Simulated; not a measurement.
# LiPb: response properties

Aim: for LiPb, relax the cell, tighten the relaxation for response calculations, get the zone-centre modes and get the elastic tensor.

Computed with an electronic-structure code (DFT LDA, scalar-relativistic, plane waves, PAW, unless a step's input says otherwise).

**1. The starting structure**

The structure is cubic, space group Pm-3m (No. 221). Conventional cell: a = 3.522 Å, b = 3.522 Å, c = 3.522 Å, α = 90.00°, β = 90.00°, γ = 90.00°. Li (site symmetry m-3m) has 8 Pb at 3.05 Å as nearest neighbours. Pb (site symmetry m-3m) has 8 Li at 3.05 Å as nearest neighbours.

Coordinates:

```cif
data_structure
_symmetry_space_group_name_H-M 'P 1'
_symmetry_Int_Tables_number 1
_cell_length_a 3.5220
_cell_length_b 3.5220
_cell_length_c 3.5220
_cell_angle_alpha 90.000
_cell_angle_beta 90.000
_cell_angle_gamma 90.000
_cell_volume 43.69
loop_
_atom_site_label
_atom_site_type_symbol
_atom_site_fract_x
_atom_site_fract_y
_atom_site_fract_z
_atom_site_occupancy
Li1 Li 0.50000 0.50000 0.50000 1
Pb1 Pb 0.00000 0.00000 0.00000 1
```

Source of the structure: the Crystallography Open Database.

**2. Probe: one point at the start**

The input, input.yaml:

```yaml
crystal:
  lattice:
    - [3.522, 0.0, 0.0]
    - [0.0, 3.522, 0.0]
    - [0.0, 0.0, 3.522]
  atoms:
    - { symbol: Li, position: [0.5, 0.5, 0.5] }
    - { symbol: Pb, position: [0.0, 0.0, 0.0] }
basis:
  ecutwfc: 420
kpoints:
  mp_grid: { grid: [6, 6, 6] }
hamiltonian:
  xc: lda
scf:
  occupations: { method: gaussian, width: 0.1 }
output:
  forces: true
  stress: true
  eigenvalues: true
```

The run is started by

```
$ dft run input.yaml --threads 1 --pin off --max-ram 2560MiB --backend cpu --events-out ev --progress --plain --runs-dir out
```

The log of the run, cut to the lines that bear on the results:

```text
[...]
SCF converged after 6 iterations
Free energy (F): -11804.673100 eV
[...]
E sigma→0 (E₀):  -11804.670091 eV
Entropy (-TS):   -0.006019 eV (-3.009 meV/atom)
Fermi energy:    8.326840 eV
[...]
--- Forces (eV/Å), atoms counted from 1 ---
  atom   1  Li     0.00000000    -0.00000000     0.00000000
  atom   2  Pb    -0.00000000    -0.00000000     0.00000000
[...]
--- Stress (GPa, compression-positive) ---
       -2.170389      -0.000000       0.000000
       -0.000000      -2.170389       0.000000
        0.000000       0.000000      -2.170389
  P = ⅓ Tr σ = -2.1704 GPa (-21.704 kbar)
--- Band table (eV; the first three rows and the last of 20) ---
  k-point 0: bands = ["-37.6049", "-8.7123", "-8.7123", "-8.4540", "-8.4540", "-8.4540", "-2.5000", "10.3497", "10.3497", "10.3497", "13.6703", "14.6922", "14.6922"]
[...]
```

Wall time 0.96 s (1 thread of Intel Xeon Platinum 8259CL at 2.50GHz (Skylake/Cascade Lake), shared host); peak memory 0.33 GiB.

The probe gives pressure -2.2 GPa, largest force 0.00 eV/Å, gap on this mesh none (metal). By this gap the next run takes a mesh of 12×12×12.

**3. Full relaxation**

input.yaml: that of step 2 with these lines changed.

```diff
@@ -11,3 +11,3 @@
 kpoints:
-  mp_grid: { grid: [6, 6, 6] }
+  mp_grid: { grid: [12, 12, 12] }
 hamiltonian:
@@ -20 +20,6 @@
   eigenvalues: true
+relax:
+  adjacent_minimum: "off"
+  f_tol: 0.005
+  max_steps: 80
+  cell: { stress_tol: 0.05 }
```

The run is started by

```
$ dft run input.yaml --threads 1 --pin off --max-ram 2560MiB --backend cpu --events-out ev --progress --plain --runs-dir out
```

The log of the run:

```text
Warning: RAYON_NUM_THREADS=1 ignored (pool sized by the plan → 1); use --threads N
Engine: dft, x86_64-unknown-linux-gnu
Pseudopotentials: kind: paw
Pseudopotential: Li, paw, valence charge 3, recommended cutoff 420 eV (normal), Li.paw
Pseudopotential: Pb, paw, valence charge 14, recommended cutoff 420 eV (normal), Pb.paw
Functional definition: SPW92
  exchange = slater_x
  correlation = pw_c
Crystal: 2 atoms, lattice volume = 43.689 Å³
Basis set: ecut = 420 eV, 847 PW (Γ)
Bands: 13, of which v1, the nominal top of the filled ones, is band 9 counted from 1 (8 counted from 0)
Symmetry: 48 space group operations
Space group: Pm-3m (ITA 221), of the structure as read, at distance tolerance 3.5e-5 Å
k-points: 84 of 1728
Non-local potential: Li, projectors of the file, l = 0: 3, l = 1: 2, l = 2: 1
Non-local potential: Pb, projectors of the file, l = 0: 2, l = 1: 2, l = 2: 2, l = 3: 2
PAW form: soft (Blöchl's): semilocal exchange-correlation on the pseudo side does not see the compensation charge
PAW frozen core: Pb, regenerated for the run's functional, and the local potential with it (the file was generated under x = pbe(κ = 0.804, μ = 0.2195149727645171), c = pbe(β = 0.06672455060314922))
PAW one-centre angular grid: Li, 110 points (default); XC on 64 Gauss nodes
PAW one-centre angular grid: Pb, 590 points (default); XC on 64 Gauss nodes
Initial density: superposition of atomic densities (neutral atoms: chi_scale 0, normalization atom), corrected by the library's trained network
Initial wavefunctions: pseudopotential atomic-orbital guess
Functional: x = slater, c = lda
SCF iter   1: F=—  HF=-11804.638188 eV  |F-HF|=—  |Δ(HF+E_count)|=         —  Δρ=5.37e-3  dr2=6.30e-3  ethr=1.77e-3  ⟨swp⟩=5.7  Hψ=6064  notcnv=0
preconditioner: auto → none  [metal: Δε(μ)=0.059 eV  Ē_g=17.781 eV  σ=0.100 eV  W_gap=0.31  n_scr=6 (ndim 8)  ℏωp=21.8 eV  f_vac=0.000  D(μ)=0.77/eV (n_scr^D=6)  sad-step TF]
SCF iter   2: F=—  HF=-11804.633523 eV  |F-HF|=—  |Δ(HF+E_count)|=   4.66e-3  Δρ=2.61e-3  dr2=1.71e-3  ethr=3.70e-5  ⟨swp⟩=2.3  Hψ=2177  notcnv=0
SCF iter   3: F=—  HF=-11804.632211 eV  |F-HF|=—  |Δ(HF+E_count)|=   1.31e-3  Δρ=1.96e-4  dr2=1.08e-5  ethr=1.01e-5  ⟨swp⟩=2.2  Hψ=1766  notcnv=0
SCF iter   4: F=—  HF=-11804.632214 eV  |F-HF|=—  |Δ(HF+E_count)|=   3.42e-6  Δρ=8.00e-5  dr2=2.09e-6  ethr=6.35e-8  ⟨swp⟩=2.0  Hψ=1654  notcnv=0
SCF iter   5: F=—  HF=-11804.632214 eV  |F-HF|=—  |Δ(HF+E_count)|=   1.79e-7  Δρ=1.99e-5  dr2=7.44e-8  ethr=1.23e-8  ⟨swp⟩=2.0  Hψ=1642  notcnv=0
SCF iter   6: F=-11804.632214 eV  HF=-11804.632214 eV  |F-HF|=1.30e-9  |Δ(HF+E_count)|=   1.40e-7  Δρ=1.40e-6  dr2=1.76e-9  ethr=4.38e-10  ⟨swp⟩=6.4  Hψ=4684  notcnv=0
SCF 1 converged in 6 iterations: F = -11804.632214 eV  dr2 = 1.76e-9
relax step   1: F+E_penalty+E_count = -11804.63221403 eV  Δ(F+E_penalty+E_count) = +0.000e0 eV  max|allowed force component| = 6.640e-30 eV/Å  Δτ_max = 0.0000 Å  P = -1.794 GPa  Ω = 43.689 Å³  (6 SCF iters, dr2 threshold 1.00e-7 eV, accepted)
Crystal: 2 atoms, lattice volume = 40.908 Å³
Basis set: ecut = 420 eV, 799 PW (Γ)
Initial density: handed on by an earlier stage of this run
Initial wavefunctions: those handed on with the density
iter 1 solved again at ethr=8.32e-6 eV; its pass at ethr=3.10e-3 eV (dr2=1.41e-3 eV) is discarded
SCF iter   1: F=—  HF=-11804.644174 eV  |F-HF|=—  |Δ(HF+E_count)|=         —  Δρ=1.57e-3  dr2=1.63e-3  ethr=8.32e-6  ⟨swp⟩=2.0  Hψ=8606  notcnv=0
preconditioner: auto → none  [metal: Δε(μ)=0.061 eV  Ē_g=18.031 eV  σ=0.100 eV  W_gap=0.32  n_scr=6 (ndim 8)  ℏωp=22.5 eV  f_vac=0.000  D(μ)=0.73/eV (n_scr^D=0)]
SCF iter   2: F=—  HF=-11804.643433 eV  |F-HF|=—  |Δ(HF+E_count)|=   7.41e-4  Δρ=7.66e-4  dr2=9.89e-5  ethr=8.32e-6  ⟨swp⟩=2.2  Hψ=1669  notcnv=0
SCF iter   3: F=—  HF=-11804.643413 eV  |F-HF|=—  |Δ(HF+E_count)|=   2.01e-5  Δρ=2.60e-4  dr2=1.03e-5  ethr=5.82e-7  ⟨swp⟩=2.0  Hψ=1645  notcnv=0
SCF iter   4: F=-11804.643415 eV  HF=-11804.643414 eV  |F-HF|=5.46e-8  |Δ(HF+E_count)|=   1.10e-6  Δρ=2.68e-5  dr2=1.74e-7  ethr=1.18e-9  ⟨swp⟩=5.8  Hψ=6210  notcnv=0
SCF 2 converged in 4 iterations: F = -11804.643415 eV  dr2 = 1.74e-7
relax step   2: F+E_penalty+E_count = -11804.64341452 eV  Δ(F+E_penalty+E_count) = -1.120e-2 eV  max|allowed force component| = 3.533e-31 eV/Å  Δτ_max = 0.0000 Å  P = +0.683 GPa  Ω = 40.908 Å³  energy of the carried Pulay correction = +2.615e-4 eV  (4 SCF iters, dr2 threshold 2.00e-7 eV, accepted)
Crystal: 2 atoms, lattice volume = 41.638 Å³
iter 1 solved again at ethr=2.78e-7 eV; its pass at ethr=3.10e-3 eV (dr2=4.73e-5 eV) is discarded
SCF iter   1: F=—  HF=-11804.644807 eV  |F-HF|=—  |Δ(HF+E_count)|=         —  Δρ=4.31e-4  dr2=1.35e-4  ethr=2.78e-7  ⟨swp⟩=3.0  Hψ=8849  notcnv=0
eigensolver tolerance schedule calibrated: the retry pair's looser diagonalisation under-reported the residual by θ = 0.65 (0.16/decade); ethr = c·dr2/N_el runs at the constant in force after the calibration composes with the one it found (an armed cap, an earlier calibration), c = 3.9e-2
preconditioner: auto → none  [metal: Δε(μ)=0.045 eV  Ē_g=18.018 eV  σ=0.100 eV  W_gap=0.24  n_scr=6 (ndim 8)  ℏωp=22.3 eV  f_vac=0.000  D(μ)=0.72/eV (n_scr^D=0)]
SCF iter   2: F=—  HF=-11804.644745 eV  |F-HF|=—  |Δ(HF+E_count)|=   6.17e-5  Δρ=2.05e-4  dr2=7.62e-6  ethr=2.78e-7  ⟨swp⟩=2.0  Hψ=1725  notcnv=0
SCF iter   3: F=—  HF=-11804.644743 eV  |F-HF|=—  |Δ(HF+E_count)|=   1.82e-6  Δρ=6.90e-5  dr2=7.76e-7  ethr=1.74e-8  ⟨swp⟩=2.8  Hψ=1823  notcnv=0
SCF iter   4: F=-11804.644743 eV  HF=-11804.644743 eV  |F-HF|=4.55e-9  |Δ(HF+E_count)|=   1.54e-9  Δρ=7.33e-6  dr2=1.31e-8  ethr=4.57e-10  ⟨swp⟩=6.8  Hψ=5260  notcnv=0
SCF 3 converged in 4 iterations: F = -11804.644743 eV  dr2 = 1.31e-8
relax step   3: F+E_penalty+E_count = -11804.64474308 eV  Δ(F+E_penalty+E_count) = -1.329e-3 eV  max|allowed force component| = 4.224e-30 eV/Å  Δτ_max = 0.0000 Å  P = -0.057 GPa  Ω = 41.638 Å³  energy of the carried Pulay correction = +1.900e-4 eV  (4 SCF iters, dr2 threshold 2.00e-7 eV, accepted)
Crystal: 2 atoms, lattice volume = 41.582 Å³
iter 1 solved again at ethr=1.19e-9 eV; its pass at ethr=3.10e-3 eV (dr2=2.02e-7 eV) is discarded
SCF iter   1: F=—  HF=-11804.644759 eV  |F-HF|=—  |Δ(HF+E_count)|=         —  Δρ=3.13e-5  dr2=8.29e-7  ethr=1.19e-9  ⟨swp⟩=3.9  Hψ=8836  notcnv=0
eigensolver tolerance schedule calibrated: the retry pair's looser diagonalisation under-reported the residual by θ = 0.76 (0.12/decade); ethr = c·dr2/N_el runs at the constant in force after the calibration composes with the one it found (an armed cap, an earlier calibration), c = 7.2e-2
preconditioner: auto → none  [metal: Δε(μ)=0.047 eV  Ē_g=18.008 eV  σ=0.100 eV  W_gap=0.25  n_scr=6 (ndim 8)  ℏωp=22.3 eV  f_vac=0.000  D(μ)=0.72/eV (n_scr^D=0)]
SCF iter   2: F=—  HF=-11804.644759 eV  |F-HF|=—  |Δ(HF+E_count)|=   3.90e-7  Δρ=1.38e-5  dr2=4.01e-8  ethr=1.19e-9  ⟨swp⟩=2.0  Hψ=1729  notcnv=0
SCF iter   3: F=-11804.644759 eV  HF=-11804.644759 eV  |F-HF|=1.25e-9  |Δ(HF+E_count)|=   1.44e-8  Δρ=4.43e-6  dr2=3.63e-9  ethr=3.40e-11  ⟨swp⟩=5.1  Hψ=3740  notcnv=0
SCF 4 converged in 3 iterations: F = -11804.644759 eV  dr2 = 3.63e-9
relax step   4: F+E_penalty+E_count = -11804.64475892 eV  Δ(F+E_penalty+E_count) = -1.584e-5 eV  max|allowed force component| = 1.315e-31 eV/Å  Δτ_max = 0.0000 Å  P = -0.002 GPa  Ω = 41.582 Å³  energy of the carried Pulay correction = +1.955e-4 eV  (3 SCF iters, dr2 threshold 8.03e-9 eV, accepted)
Initial wavefunctions: pseudopotential atomic-orbital guess (no wavefunctions were taken with the density)
iter 1 solved again at ethr=3.52e-9 eV; its pass at ethr=3.10e-3 eV (dr2=5.98e-7 eV) is discarded
SCF iter   1: F=—  HF=-11804.644578 eV  |F-HF|=—  |Δ(HF+E_count)|=         —  Δρ=5.61e-5  dr2=2.57e-7  ethr=3.52e-9  ⟨swp⟩=4.0  Hψ=9663  notcnv=0
preconditioner: auto → none  [metal: Δε(μ)=0.047 eV  Ē_g=18.009 eV  σ=0.100 eV  W_gap=0.25  n_scr=6 (ndim 8)  ℏωp=22.3 eV  f_vac=0.000  D(μ)=0.72/eV (n_scr^D=0)]
SCF iter   2: F=—  HF=-11804.644578 eV  |F-HF|=—  |Δ(HF+E_count)|=   6.20e-8  Δρ=2.54e-5  dr2=4.53e-8  ethr=1.51e-9  ⟨swp⟩=2.6  Hψ=1667  notcnv=0
SCF iter   3: F=—  HF=-11804.644578 eV  |F-HF|=—  |Δ(HF+E_count)|=   2.50e-9  Δρ=4.74e-6  dr2=2.26e-9  ethr=2.67e-10  ⟨swp⟩=1.6  Hψ=1244  notcnv=0
SCF iter   4: F=—  HF=-11804.644578 eV  |F-HF|=—  |Δ(HF+E_count)|=  3.06e-10  Δρ=5.71e-7  dr2=3.28e-11  ethr=1.33e-11  ⟨swp⟩=2.0  Hψ=1622  notcnv=0
SCF iter   5: F=-11804.644578 eV  HF=-11804.644578 eV  |F-HF|=1.82e-12  |Δ(HF+E_count)|=  3.64e-12  Δρ=3.57e-8  dr2=2.57e-13  ethr=1.00e-12  ⟨swp⟩=6.4  Hψ=4794  notcnv=0
SCF 5 converged in 5 iterations: F = -11804.644578 eV  dr2 = 2.57e-13
relax step   5: F+E_penalty+E_count = -11804.64457802 eV  Δ(F+E_penalty+E_count) = +1.809e-4 eV  max|allowed force component| = 6.245e-31 eV/Å  Δτ_max = 0.0000 Å  P = -0.004 GPa  Ω = 41.582 Å³  stress off target by 3.95e-3 GPa  SCF on the basis re-selected at this cell (its energy is not comparable with the rows above)  (5 SCF iters)
basis re-selected at this cell: Δ(F+E_penalty+E_count) = +1.809e-4 eV, ΔP = -0.002 GPa vs the last step (what re-selecting the basis moved, of the pressure what is left beyond the Pulay correction that the steps carried, after the strain that the cell walked since its last selection, with what the two solves' SCF thresholds leave and, on support functions, any second-order correction that the steps lacked; it is no measure of the basis error at this ecutwfc). This SCF's stress stands 3.95e-3 GPa from its target on what of the cell is left free (relax.cell.stress_tol is 5.00e-2 GPa) and its largest allowed force component is 6.25e-31 eV/Å (relax.f_tol is 5.00e-3 eV/Å): within both
SCF converged after 5 iterations
Free energy (F): -11804.644578 eV
Harris-Foulkes:  -11804.644578 eV  (|F-HF|=1.82e-12)
Internal energy: -11804.640971 eV  (E = F + TS)
E sigma→0 (E₀):  -11804.642775 eV
Entropy (-TS):   -0.003607 eV (-1.803 meV/atom)
Fermi energy:    8.738735 eV
--- Per-component energies (eV) ---
  E_band       = -133.150104
  E_kinetic    = 313.919281
  E_local      = -1206.032520  (includes V_loc(G=0)·N_el)
  E_nonlocal   = 320.452427
  E_hartree    = 468.647171
  E_xc         = -230.267421
  E_vxc        = -148.123803  (∫ρ·V_xc dr)
  E_paw        = -10122.509819  (= ΣΔE_a)
  E_vpaw       = -350.659901  (= ΣTr[D̂ρ^β])
  E_aug_tail   = 0.000061  (compensation charges beyond the density's cutoff)
  E_ewald      = -1348.772438
  E_core_change = -0.077714  (= ΣΔE_core)
  E_smearing   = -0.003607  (= −TS)
  E_closure    = -0.000000  (closes the sum)
  Σ components = -11804.644578   (vs F -11804.644578, Δ=0.00e0)
--- Forces (eV/Å), atoms counted from 1 ---
  atom   1  Li     0.00000000     0.00000000     0.00000000
  atom   2  Pb     0.00000000    -0.00000000     0.00000000
  max |Σ_I F_I| component: 1.12e-30 eV/Å
--- Stress (GPa, compression-positive) ---
       -0.003954       0.000000       0.000000
        0.000000      -0.003954       0.000000
        0.000000       0.000000      -0.003954
  P = ⅓ Tr σ = -0.0040 GPa (-0.040 kbar)
--- Band table (eV; the first three rows and the last of 84) ---
  k-point 0: bands = ["-36.9619", "-8.1814", "-8.1814", "-7.8781", "-7.8781", "-7.8781", "-2.1664", "11.0014", "11.0014", "11.0014", "14.7317", "15.4338", "15.4338"]
  k-point 1: bands = ["-36.9618", "-8.1801", "-8.1637", "-7.8846", "-7.8846", "-7.8775", "-2.0934", "10.1977", "11.1037", "11.1037", "14.8600", "15.4917", "16.2359"]
  k-point 2: bands = ["-36.9614", "-8.1767", "-8.1157", "-7.9022", "-7.9022", "-7.8760", "-1.8777", "8.6941", "11.4053", "11.4053", "14.9089", "15.6651", "18.0332"]
  k-point 83: bands = ["-36.9567", "-8.0882", "-8.0882", "-8.0882", "-7.7272", "-7.7272", "3.0582", "8.0314", "8.0314", "8.0314", "11.2468", "11.2468", "11.2468"]
--- Relaxed structure (4 steps of the walk, 4 accepted, 1 SCFs on fresh bases) ---
  F+E_penalty+E_count = -11804.64457802 eV   max|allowed force component| = 6.245e-31 eV/Å   (the final SCF, on the basis selected at the relaxed cell)
  cell:  # Å, volume = 41.5816 Å³
    - [3.4644442460979055, -1.2197556314452493e-33, -2.5679065925163143e-34]
    - [-1.4765462906968807e-33, 3.4644442460979055, 0.0]
    - [-5.135813185032629e-34, 0.0, 3.4644442460979055]
  atoms:
    - { symbol: Li, position: [0.5, 0.5, 0.5] }
    - { symbol: Pb, position: [-7.77090023604318e-49, 1.45820930864061e-34, 1.4582093086407136e-34] }
```

Wall time 13 s (1 thread of Intel Xeon Platinum 8259CL at 2.50GHz (Skylake/Cascade Lake), shared host); peak memory 0.4 GiB.

Relaxation path:

| step | energy from step 1 (eV/cell) | largest force component (eV/Å) | pressure (GPa) | volume (Å³) |
| --- | --- | --- | --- | --- |
| 1 | 0.0000 | 0.0000 | -1.79 | 43.69 |
| 2 | -0.0112 | 0.0000 | 0.68 | 40.91 |
| 3 | -0.0125 | 0.0000 | -0.06 | 41.64 |
| 4 | -0.0125 | 0.0000 | 0.00 | 41.58 |
| 5 | -0.0124 | 0.0000 | 0.00 | 41.58 |

Step 1 is the start. Step 5 repeats the geometry before it on a plane-wave basis chosen anew for that cell, so its energy need not be comparable with the rows above.

|  | before | after | change |
| --- | --- | --- | --- |
| a (Å) | 3.522 | 3.464 | -1.6 % |
| b (Å) | 3.522 | 3.464 | -1.6 % |
| c (Å) | 3.522 | 3.464 | -1.6 % |
| volume (Å³/atom) | 21.84 | 20.79 | -4.8 % |
| shortest distance (Å) | 3.050 | 3.000 | -1.6 % |
| space group (0.01 Å) | Pm-3m | Pm-3m | same |

Forces and stress were held to the start's 48 operations: a distortion of lower symmetry was not tested.

**4. Tight relaxation for the response runs, with the smearing for a metal**

Response runs need a geometry at rest under their own mesh and occupations; hence this stricter relaxation.

The input, input.yaml:

```yaml
crystal:
  lattice:
    - [3.4644442461, 0.0, 0.0]
    - [0.0, 3.4644442461, 0.0]
    - [0.0, 0.0, 3.4644442461]
  atoms:
    - { symbol: Li, position: [0.5, 0.5, 0.5] }
    - { symbol: Pb, position: [0.0, 0.0, 0.0] }
basis:
  ecutwfc: 420
kpoints:
  mp_grid: { grid: [12, 12, 12] }
hamiltonian:
  xc: lda
scf:
  occupations: { method: fermi_dirac, width: 0.15 }
output:
  forces: true
  stress: true
  eigenvalues: true
relax:
  adjacent_minimum: "off"
  f_tol: 0.001
  max_steps: 60
  cell: { stress_tol: 0.01 }
```

The run is started by

```
$ dft run input.yaml --threads 1 --pin off --max-ram 2560MiB --backend cpu --events-out ev --progress --plain --runs-dir out
```

The log of the run, cut to the lines that bear on the results:

```text
Warning: RAYON_NUM_THREADS=1 ignored (pool sized by the plan → 1); use --threads N
[...]
[... 4 set-up lines as earlier in the session ...]
[...]
Crystal: 2 atoms, lattice volume = 41.582 Å³
Basis set: ecut = 420 eV, 799 PW (Γ)
Bands: 13, of which v1, the nominal top of the filled ones, is band 9 counted from 1 (8 counted from 0)
[... 2 set-up lines as earlier in the session ...]
k-points: 84 of 1728
[...]
SCF iter   1: F=—  HF=-11804.677371 eV  |F-HF|=—  |Δ(HF+E_count)|=         —  Δρ=5.63e-3  dr2=6.48e-3  ethr=1.77e-3  ⟨swp⟩=5.7  Hψ=6017  notcnv=0
[...]
  atom   2  Pb     0.00000000    -0.00000000     0.00000000
[...]
--- Stress (GPa, compression-positive) ---
        0.000009       0.000000      -0.000000
        0.000000       0.000009      -0.000000
       -0.000000      -0.000000       0.000009
  P = ⅓ Tr σ = 0.0000 GPa (0.000 kbar)
--- Band table (eV; the first three rows and the last of 84) ---
  k-point 0: bands = ["-36.9732", "-8.1951", "-8.1951", "-7.8928", "-7.8928", "-7.8928", "-2.1750", "10.9859", "10.9859", "10.9859", "14.7072", "15.4164", "15.4164"]
[...]
--- Relaxed structure (3 steps of the walk, 3 accepted, 1 SCFs on fresh bases) ---
  F+E_penalty+E_count = -11804.67119898 eV   max|allowed force component| = 6.245e-31 eV/Å   (the final SCF, on the basis selected at the relaxed cell)
  cell:  # Å, volume = 41.6281 Å³
    - [3.465736988302716, -2.728400754548584e-34, -1.2037062152420223e-35]
    - [-2.728400754548584e-34, 3.465736988302716, 0.0]
    - [-4.012354050806741e-36, 0.0, 3.465736988302716]
  atoms:
    - { symbol: Li, position: [0.5, 0.5, 0.5] }
    - { symbol: Pb, position: [1.0423370645216015e-35, 1.1581522939291589e-36, 2.1066667503475503e-48] }
```

It took 11 s on 1 thread of Intel Xeon Platinum 8259CL at 2.50GHz (Skylake/Cascade Lake), shared host; peak memory 0.41 GiB.

The steps of the relaxation:

```
step  E - E(step 1) (eV/cell)  largest force component (eV/Å)  pressure (GPa)  volume (Å³)
   1                   0.0000                          0.0000            0.04        41.58
   2                   0.0000                          0.0000           -0.02        41.65
   3                   0.0000                          0.0000            0.00        41.63
   4                   0.0000                          0.0000            0.00        41.63
```

Step 1 is the start. Step 4 repeats the geometry before it on a plane-wave basis chosen anew for that cell, so its energy need not be comparable with the rows above.

|  | before | after | change |
| --- | --- | --- | --- |
| a (Å) | 3.464 | 3.466 | 0.0 % |
| b (Å) | 3.464 | 3.466 | 0.0 % |
| c (Å) | 3.464 | 3.466 | 0.0 % |
| volume (Å³/atom) | 20.79 | 20.81 | +0.1 % |
| shortest distance (Å) | 3.000 | 3.001 | 0.0 % |
| space group (0.01 Å) | Pm-3m | Pm-3m | same |

The run keeps the 48 symmetry operations of the start, so it could not have lowered the symmetry.

(Continued in part 2 of 2.)
